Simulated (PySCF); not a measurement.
**C6H10BP: NMR shifts at several levels of theory**

How much do the NMR shifts of C6H10BP (`[BH3-][PH2+]c1ccccc1`) depend on the level of theory, and what does each level cost?

Programs: PySCF 2.14.0, with density-fitted response routines of our own. Each step states its level of theory. These are calculated values for one molecule in the gas phase, unless marked as measured. Atoms are numbered from 0 throughout.

**Experimental background.**

O. Kühl, Phosphorus-31 NMR Spectroscopy, Springer 2008, chapter 6 (publisher's sample) reports: 31P shift of P1 against 85 % H3PO4 (phase not stated) -49.3 ppm.

How close the calculation comes is told below.

### Step 1. The molecule as given

18 atoms, charge 0, multiplicity 1; geometry from: GFN2-xTB. The atoms were then displaced at random by about 0.01 Å, so the start is not that level's minimum.

Bonds of the start (Å): B0–P1 1.91, P1–C2 1.82, C2–C3 1.37, C3–C4 1.42, C4–C5 1.38, C5–C6 1.39, C6–C7 1.39, C7–C2 1.37, B0–H8 1.22, B0–H9 1.16, B0–H10 1.21, P1–H11 1.38, P1–H12 1.37, C3–H13 1.07, C4–H14 1.09, C5–H15 1.08, C6–H16 1.09, C7–H17 1.06.

### Step 2. Geometry optimisation at PBE0-D3(BJ)/def2-SVP

What the job is given:

```
{"job": {"xc": "PBE0", "basis": "def2-SVP", "d3": "d3bj", "grid": 1, "shake": 0.01, "kind": "geom"}, "charge": 0, "multiplicity": 1}
B      2.901350     0.700450     0.255350
P      1.736420    -0.745440    -0.192940
C     -0.048300    -0.388010    -0.121040
C     -0.681430    -0.530030     1.084330
C     -2.053140    -0.189790     1.156890
C     -2.706480     0.326350     0.051470
C     -2.007370     0.483990    -1.138810
C     -0.665810     0.143470    -1.227600
H      2.553940     1.011570     1.384290
H      3.994820     0.328060     0.162800
H      2.574220     1.557060    -0.540400
H      1.824120    -1.335530    -1.439260
H      1.762580    -1.908060     0.539520
H     -0.211500    -0.915330     1.961870
H     -2.588750    -0.310400     2.099280
H     -3.746760     0.605180     0.124640
H     -2.521610     0.901020    -2.005260
H     -0.143840     0.277410    -2.140880
```

Command:

```sh
$ OMP_NUM_THREADS=1 python probes_run.py task.json out
```

The driver reads the jobs from task.json and runs them one after another.

The program printed:

```text
step   0  E = -600.10903936  max force = 0.047997
step   1  E = -600.11696510  max force = 0.007042
step   2  E = -600.11727790  max force = 0.001806
step   3  E = -600.11724319  max force = 0.003349
step   4  E = -600.11733927  max force = 0.000948
step   5  E = -600.11734415  max force = 0.001175
step   6  E = -600.11735990  max force = 0.000337
step   7  E = -600.11736496  max force = 0.000440
optimisation converged
```

It took 99 s on 1 thread of Arm Neoverse V1, shared host; peak memory 0.69 GiB.

Along the way:

| step | energy from step 0 (eV) | largest force component (eV/Å) |
| --- | --- | --- |
| 0 | 0.0000 | 2.4681 |
| 1 | -0.2157 | 0.3621 |
| 2 | -0.2242 | 0.0929 |
| 3 | -0.2232 | 0.1722 |
| 4 | -0.2259 | 0.0487 |
| 5 | -0.2260 | 0.0604 |
| 6 | -0.2264 | 0.0173 |
| 7 | -0.2266 | 0.0226 |

Close pairs (by a distance rule), those that changed most:

| bond | before (Å) | after (Å) | change (Å) |
| --- | --- | --- | --- |
| B0–H9 | 1.159 | 1.222 | +0.063 |
| P1–H12 | 1.374 | 1.418 | +0.043 |
| P1–H11 | 1.382 | 1.418 | +0.036 |
| C7–H17 | 1.060 | 1.093 | +0.033 |
| C2–C3 | 1.369 | 1.399 | +0.030 |
| C3–H13 | 1.067 | 1.093 | +0.026 |
| C2–C7 | 1.374 | 1.399 | +0.025 |
| C3–C4 | 1.415 | 1.393 | -0.022 |

The end geometry stands in the next job.

| at the end point | value |
| --- | --- |
| point group (found at 0.08 Å tolerance) | Cs |
| rotational constants (GHz, main isotopes) | 3.998, 1.021, 0.910 |
| dipole moment (D) | 5.03 |

### Step 3. NMR shieldings: BLYP/pcSseg-1

What the job is given:

```
{"job": {"kind": "nmr", "xc": "BLYP", "basis": "pcSseg-1", "pop": false}, "charge": 0, "multiplicity": 1}
B      2.925234     0.627561     0.272051
P      1.685065    -0.770689    -0.154022
C     -0.084745    -0.374391    -0.076103
C     -0.786681    -0.521490     1.125297
C     -2.124105    -0.139848     1.202402
C     -2.765562     0.395349     0.086423
C     -2.066499     0.551611    -1.109596
C     -0.729040     0.171670    -1.191784
H      2.638113     0.925381     1.422087
H      4.024338     0.111583     0.136961
H      2.666185     1.496640    -0.547697
H      1.809319    -1.342425    -1.445169
H      1.766602    -1.943689     0.637692
H     -0.289803    -0.934428     2.007309
H     -2.667883    -0.260537     2.142068
H     -3.814661     0.693368     0.149454
H     -2.564761     0.973081    -1.985586
H     -0.186143     0.303043    -2.131617
```

Level: GIAO BLYP/pcSseg-1 NMR shielding, non-relativistic, gas phase.

The program printed:

```text
coarse grid: 15432 points
cycle   1  E = -600.4534868012  dE =  8.078e-01  |g| = 6.440e-01  |ddm| = 4.117e+00
cycle   2  E = -600.2899537360  dE =  1.635e-01  |g| = 9.514e-01  |ddm| = 2.180e+00
cycle   3  E = -600.5839208982  dE = -2.940e-01  |g| = 1.129e-01  |ddm| = 1.484e+00
cycle   4  E = -600.5853305631  dE = -1.410e-03  |g| = 9.562e-02  |ddm| = 2.350e-01
cycle   5  E = -600.5879564440  dE = -2.626e-03  |g| = 2.147e-02  |ddm| = 1.135e-01
cycle   6  E = -600.5880807025  dE = -1.243e-04  |g| = 6.620e-03  |ddm| = 3.235e-02
cycle   7  E = -600.5880929920  dE = -1.229e-05  |g| = 1.720e-03  |ddm| = 8.800e-03
cycle   8  E = -600.5880937573  dE = -7.653e-07  |g| = 4.195e-04  |ddm| = 2.138e-03
final grid: 144104 points
cycle   9  E = -600.6619718745  dE = -3.854e-05  |g| = 8.083e-03  |ddm| = 5.482e-02
cycle  10  E = -600.6619496879  dE =  2.219e-05  |g| = 1.200e-02  |ddm| = 2.315e-02
cycle  11  E = -600.6619893397  dE = -3.965e-05  |g| = 1.034e-03  |ddm| = 1.509e-02
cycle  12  E = -600.6619895766  dE = -2.369e-07  |g| = 4.790e-04  |ddm| = 1.566e-03
cycle  13  E = -600.6619896367  dE = -6.009e-08  |g| = 1.512e-04  |ddm| = 5.885e-04
cycle  14  E = -600.6619896438  dE = -7.140e-09  |g| = 3.571e-05  |ddm| = 2.114e-04
cycle  15  E = -600.6619896441  dE = -2.941e-10  |g| = 1.618e-05  |ddm| = 4.649e-05
converged SCF energy = -600.6619896441

GIAO shielding tensors (ppm)
atom      isotropic    diamagn.    paramagn.     s11        s22        s33       span
  0 B      138.161     190.178     -52.017    133.494    134.511    146.479     12.986
  1 P      330.324     968.780    -638.456    274.897    291.340    424.736    149.839
  2 C       42.819     266.473    -223.654    -50.767     19.143    160.081    210.848
  3 C       40.244     252.850    -212.605    -69.552     32.110    158.175    227.727
  4 C       42.269     253.015    -210.746    -66.708     29.519    163.994    230.702
  5 C       41.303     252.960    -211.658    -68.024     25.994    165.938    233.962
  6 C       42.249     253.052    -210.804    -66.822     29.541    164.027    230.849
  7 C       40.162     253.017    -212.856    -69.704     31.764    158.425    228.128
  8 H       30.074      29.213       0.861     26.727     29.802     33.693      6.966
  9 H       30.214      27.717       2.497     27.553     27.836     35.252      7.699
 10 H       30.073      29.259       0.814     26.702     29.839     33.679      6.978
 11 H       25.882      29.967      -4.085     21.478     25.064     31.104      9.626
 12 H       25.895      29.944      -4.049     21.486     25.085     31.115      9.629
 13 H       24.039      33.401      -9.362     20.435     22.620     29.061      8.626
 14 H       24.064      29.877      -5.813     20.927     24.190     27.075      6.148
 15 H       24.051      28.825      -4.775     21.055     24.346     26.750      5.695
 16 H       24.057      29.998      -5.941     20.926     24.174     27.070      6.144
 17 H       24.036      33.521      -9.484     20.425     22.595     29.089      8.663
```

Run time: 39 s. Hardware: 1 thread of Arm Neoverse V1, shared host; peak memory 0.99 GiB.

Shifts follow as δ = σ(reference) − σ, with reference shieldings (ppm) from runs at the same level and on the same kind of geometry: 1H TMS 31.36, 13C TMS 175.3, 31P H3PO4 285.5, 11B BF3·OEt2 92.8. The references are single molecules in the gas phase, so shifts against H2O, NH3, PH3, H3PO4 or CFCl3 are not on the usual liquid scales and can be off by tens of ppm. Atoms listed in one row are averaged.

| atoms | environment | σ (ppm) | δ (ppm) | measured |
| --- | --- | --- | --- | --- |
| C3, C7 | aromatic CH | 40.2 | 135.1 | – |
| C5 | aromatic CH | 41.3 | 134.0 | – |
| C4, C6 | aromatic CH | 42.3 | 133.1 | – |
| C2 | substituted aromatic carbon | 42.8 | 132.5 | – |
| H13, H17 | hydrogen on an aromatic CH | 24.04 | 7.32 | – |
| H15 | hydrogen on an aromatic CH | 24.05 | 7.31 | – |
| H14, H16 | hydrogen on an aromatic CH | 24.06 | 7.30 | – |
| H11, H12 | hydrogen on a phosphorus bonded to C, B | 25.89 | 5.47 | – |
| H8, H9, H10 | hydrogen on a boron bonded to P | 30.12 | 1.24 | – |
| B0 | boron bonded to P, 3 H | 138.2 | -45.3 | – |
| P1 | phosphorus bonded to C, B, 2 H | 330.3 | -44.8 | -49.3 |

Sources of the measured values: O. Kühl, Phosphorus-31 NMR Spectroscopy, Springer 2008, chapter 6 (publisher's sample), against 85 % H3PO4.

Ring of atoms C2, C3, C4, C5, C6, C7: NICS(0) -8.0, NICS(1) -10.7, NICS(1)zz -26.9 ppm (means of both faces).

### Step 4. Nuclear shieldings: OPBE/pcSseg-1

Settings changed since step 3:

```diff
@@ -1,2 +1,2 @@
-{"job": {"kind": "nmr", "xc": "BLYP", "basis": "pcSseg-1", "pop": false}, "charge": 0, "multiplicity": 1}
+{"job": {"kind": "nmr", "xc": "OPBE", "basis": "pcSseg-1", "pop": false}, "charge": 0, "multiplicity": 1}
 B      2.925234     0.627561     0.272051
```

With the program's defaults for keys left out, this is: GIAO OPBE/pcSseg-1 NMR shielding, non-relativistic, gas phase.

The program printed:

```text
coarse grid: 15432 points
cycle   1  E = -600.5101805073  dE =  8.211e-01  |g| = 5.766e-01  |ddm| = 4.078e+00
cycle   2  E = -600.3916878944  dE =  1.185e-01  |g| = 8.235e-01  |ddm| = 1.936e+00
cycle   3  E = -600.6197625308  dE = -2.281e-01  |g| = 1.097e-01  |ddm| = 1.326e+00
cycle   4  E = -600.6216315606  dE = -1.869e-03  |g| = 8.475e-02  |ddm| = 2.273e-01
cycle   5  E = -600.6236968248  dE = -2.065e-03  |g| = 1.912e-02  |ddm| = 1.007e-01
cycle   6  E = -600.6237995319  dE = -1.027e-04  |g| = 5.453e-03  |ddm| = 2.904e-02
cycle   7  E = -600.6238070150  dE = -7.483e-06  |g| = 1.832e-03  |ddm| = 7.265e-03
final grid: 144104 points
cycle   8  E = -600.6482571857  dE = -1.698e-04  |g| = 1.642e-02  |ddm| = 9.259e-02
cycle   9  E = -600.6481835033  dE =  7.368e-05  |g| = 2.263e-02  |ddm| = 4.827e-02
cycle  10  E = -600.6483401465  dE = -1.566e-04  |g| = 2.628e-03  |ddm| = 2.977e-02
cycle  11  E = -600.6483413012  dE = -1.155e-06  |g| = 1.860e-03  |ddm| = 4.807e-03
cycle  12  E = -600.6483423243  dE = -1.023e-06  |g| = 3.158e-04  |ddm| = 2.087e-03
cycle  13  E = -600.6483423492  dE = -2.482e-08  |g| = 1.063e-04  |ddm| = 4.462e-04
cycle  14  E = -600.6483423523  dE = -3.160e-09  |g| = 2.519e-05  |ddm| = 1.612e-04
cycle  15  E = -600.6483423525  dE = -1.443e-10  |g| = 8.727e-06  |ddm| = 3.461e-05
converged SCF energy = -600.6483423525

GIAO shielding tensors (ppm)
atom      isotropic    diamagn.    paramagn.     s11        s22        s33       span
  0 B      148.086     190.848     -42.763    144.031    144.490    155.735     11.704
  1 P      379.838     968.628    -588.790    325.905    348.698    464.910    139.004
  2 C       61.708     267.466    -205.758    -25.052     39.562    170.613    195.665
  3 C       56.158     250.896    -194.738    -46.086     44.849    169.711    215.797
  4 C       58.427     252.109    -193.682    -42.786     43.281    174.787    217.572
  5 C       57.378     251.905    -194.527    -44.056     39.536    176.654    220.710
  6 C       58.414     252.146    -193.732    -42.893     43.311    174.823    217.716
  7 C       56.080     251.079    -194.999    -46.231     44.530    169.941    216.172
  8 H       29.913      28.305       1.608     26.263     29.643     33.833      7.571
  9 H       30.065      27.665       2.400     27.103     27.566     35.525      8.422
 10 H       29.912      28.325       1.587     26.236     29.681     33.819      7.583
 11 H       25.597      29.380      -3.783     21.031     24.638     31.121     10.090
 12 H       25.610      29.378      -3.768     21.035     24.659     31.135     10.101
 13 H       23.713      32.962      -9.249     19.912     22.553     28.674      8.762
 14 H       23.713      30.055      -6.342     20.455     24.101     26.583      6.128
 15 H       23.712      29.222      -5.509     20.605     24.290     26.243      5.638
 16 H       23.707      30.155      -6.448     20.455     24.086     26.578      6.123
 17 H       23.711      33.045      -9.334     19.902     22.529     28.702      8.799
```

It took 40 s on 1 thread of Arm Neoverse V1, shared host; peak memory 0.97 GiB.

In short: δ C3 129.0, C5 127.8, C4 126.7, C2 123.4, H14 7.52, H13 7.52 ppm (means over like atoms).

### Step 5. Shielding tensors: wB97X-D/pcSseg-1

Settings changed since step 4:

```diff
@@ -1,2 +1,2 @@
-{"job": {"kind": "nmr", "xc": "OPBE", "basis": "pcSseg-1", "pop": false}, "charge": 0, "multiplicity": 1}
+{"job": {"kind": "nmr", "xc": "wB97X-D", "basis": "pcSseg-1", "pop": false}, "charge": 0, "multiplicity": 1}
 B      2.925234     0.627561     0.272051
```

Level: GIAO wB97X-D/pcSseg-1 NMR shielding, non-relativistic, gas phase.

The program printed:

```text
coarse grid: 15432 points
cycle   1  E = -600.5972443684  dE =  1.407e+00  |g| = 3.543e-01  |ddm| = 3.929e+00
cycle   2  E = -600.6305853394  dE = -3.334e-02  |g| = 2.199e-01  |ddm| = 9.051e-01
cycle   3  E = -600.6440019875  dE = -1.342e-02  |g| = 5.104e-02  |ddm| = 2.935e-01
cycle   4  E = -600.6445574704  dE = -5.555e-04  |g| = 2.968e-02  |ddm| = 9.064e-02
cycle   5  E = -600.6447953945  dE = -2.379e-04  |g| = 3.485e-03  |ddm| = 3.264e-02
cycle   6  E = -600.6447994434  dE = -4.049e-06  |g| = 1.475e-03  |ddm| = 7.150e-03
final grid: 144104 points
cycle   7  E = -600.6958536952  dE = -1.852e-04  |g| = 4.330e-03  |ddm| = 5.322e-02
cycle   8  E = -600.6958573811  dE = -3.686e-06  |g| = 2.687e-03  |ddm| = 1.011e-02
cycle   9  E = -600.6958592145  dE = -1.833e-06  |g| = 8.793e-04  |ddm| = 3.714e-03
cycle  10  E = -600.6958594121  dE = -1.977e-07  |g| = 3.459e-04  |ddm| = 1.344e-03
cycle  11  E = -600.6958594459  dE = -3.380e-08  |g| = 5.226e-05  |ddm| = 4.140e-04
cycle  12  E = -600.6958594469  dE = -9.894e-10  |g| = 1.998e-05  |ddm| = 1.407e-04
converged SCF energy = -600.6958594469

GIAO shielding tensors (ppm)
atom      isotropic    diamagn.    paramagn.     s11        s22        s33       span
  0 B      147.224     188.263     -41.040    142.074    144.675    154.922     12.848
  1 P      368.341     968.013    -599.672    314.759    334.863    455.402    140.643
  2 C       52.179     268.722    -216.543    -48.162     30.753    173.947    222.109
  3 C       45.999     253.898    -207.899    -68.465     35.961    170.501    238.966
  4 C       48.775     254.665    -205.890    -64.127     33.861    176.591    240.718
  5 C       46.927     255.018    -208.091    -66.591     29.440    177.932    244.522
  6 C       48.744     254.676    -205.932    -64.265     33.881    176.615    240.880
  7 C       45.911     254.012    -208.101    -68.606     35.628    170.711    239.317
  8 H       30.154      28.478       1.677     26.442     29.834     34.186      7.744
  9 H       30.311      27.760       2.551     27.295     27.766     35.872      8.578
 10 H       30.154      28.507       1.648     26.418     29.876     34.170      7.752
 11 H       26.031      29.777      -3.746     21.445     25.067     31.582     10.136
 12 H       26.041      29.770      -3.729     21.443     25.088     31.592     10.149
 13 H       23.802      32.986      -9.184     19.884     22.608     28.914      9.030
 14 H       23.822      29.738      -5.916     20.406     24.253     26.808      6.402
 15 H       23.780      28.733      -4.953     20.536     24.366     26.437      5.901
 16 H       23.814      29.849      -6.035     20.405     24.236     26.802      6.397
 17 H       23.800      33.089      -9.288     19.873     22.585     28.943      9.070
```

Wall time 34 s (1 thread of Arm Neoverse V1, shared host); peak memory 1.1 GiB.

In short: δ C3 138.6, C5 137.6, C4 135.8, C2 132.4, H15 7.60, H13 7.58 ppm (means over like atoms).

### Step 6. Shielding tensors: BP86/pcSseg-1

Settings changed since step 5:

```diff
@@ -1,2 +1,2 @@
-{"job": {"kind": "nmr", "xc": "wB97X-D", "basis": "pcSseg-1", "pop": false}, "charge": 0, "multiplicity": 1}
+{"job": {"kind": "nmr", "xc": "BP86", "basis": "pcSseg-1", "pop": false}, "charge": 0, "multiplicity": 1}
 B      2.925234     0.627561     0.272051
```

Level: GIAO BP86/pcSseg-1 NMR shielding, non-relativistic, gas phase.

The program printed:

```text
coarse grid: 15432 points
cycle   1  E = -600.6408041964  dE =  8.216e-01  |g| = 6.104e-01  |ddm| = 4.073e+00
cycle   2  E = -600.5002701987  dE =  1.405e-01  |g| = 8.900e-01  |ddm| = 2.080e+00
cycle   3  E = -600.7592567901  dE = -2.590e-01  |g| = 1.117e-01  |ddm| = 1.418e+00
cycle   4  E = -600.7610022444  dE = -1.745e-03  |g| = 8.896e-02  |ddm| = 2.285e-01
cycle   5  E = -600.7632739694  dE = -2.272e-03  |g| = 1.945e-02  |ddm| = 1.059e-01
cycle   6  E = -600.7633771494  dE = -1.032e-04  |g| = 5.949e-03  |ddm| = 2.972e-02
cycle   7  E = -600.7633864696  dE = -9.320e-06  |g| = 1.739e-03  |ddm| = 7.767e-03
final grid: 144104 points
cycle   8  E = -600.8285243660  dE = -4.064e-05  |g| = 5.465e-03  |ddm| = 6.494e-02
cycle   9  E = -600.8285108006  dE =  1.357e-05  |g| = 8.812e-03  |ddm| = 1.580e-02
cycle  10  E = -600.8285321715  dE = -2.137e-05  |g| = 1.431e-03  |ddm| = 1.008e-02
cycle  11  E = -600.8285327644  dE = -5.930e-07  |g| = 5.162e-04  |ddm| = 1.898e-03
cycle  12  E = -600.8285328063  dE = -4.185e-08  |g| = 1.860e-04  |ddm| = 6.386e-04
cycle  13  E = -600.8285328412  dE = -3.493e-08  |g| = 3.616e-05  |ddm| = 2.095e-04
cycle  14  E = -600.8285328416  dE = -3.996e-10  |g| = 8.317e-06  |ddm| = 6.143e-05
converged SCF energy = -600.8285328416

GIAO shielding tensors (ppm)
atom      isotropic    diamagn.    paramagn.     s11        s22        s33       span
  0 B      142.217     190.101     -47.884    137.709    138.461    150.481     12.772
  1 P      349.721     968.837    -619.115    293.333    313.982    441.849    148.516
  2 C       48.638     267.335    -218.697    -43.430     25.314    164.031    207.461
  3 C       45.391     253.316    -207.925    -62.358     35.216    163.315    225.673
  4 C       47.399     253.921    -206.523    -59.568     32.474    169.291    228.859
  5 C       46.503     254.076    -207.574    -60.872     28.939    171.441    232.313
  6 C       47.378     253.940    -206.562    -59.685     32.496    169.324    229.008
  7 C       45.307     253.463    -208.156    -62.508     34.879    163.551    226.059
  8 H       29.921      28.655       1.266     26.418     29.636     33.711      7.293
  9 H       30.067      27.621       2.446     27.237     27.576     35.389      8.152
 10 H       29.921      28.688       1.233     26.393     29.674     33.698      7.305
 11 H       25.660      29.691      -4.031     21.156     24.785     31.039      9.883
 12 H       25.673      29.677      -4.004     21.162     24.806     31.051      9.889
 13 H       23.841      33.025      -9.184     20.152     22.550     28.820      8.669
 14 H       23.859      29.736      -5.876     20.672     24.126     26.780      6.108
 15 H       23.849      28.773      -4.925     20.813     24.297     26.437      5.625
 16 H       23.852      29.848      -5.995     20.671     24.110     26.775      6.104
 17 H       23.838      33.131      -9.292     20.142     22.525     28.848      8.707
```

Wall time 38 s (1 thread of Arm Neoverse V1, shared host); peak memory 0.97 GiB.

This run: δ C3 134.4, C5 133.2, C4 132.4, C2 131.1, H13 7.43, H15 7.42 ppm (means over like atoms).

(Part 1 of 2 ends here.)
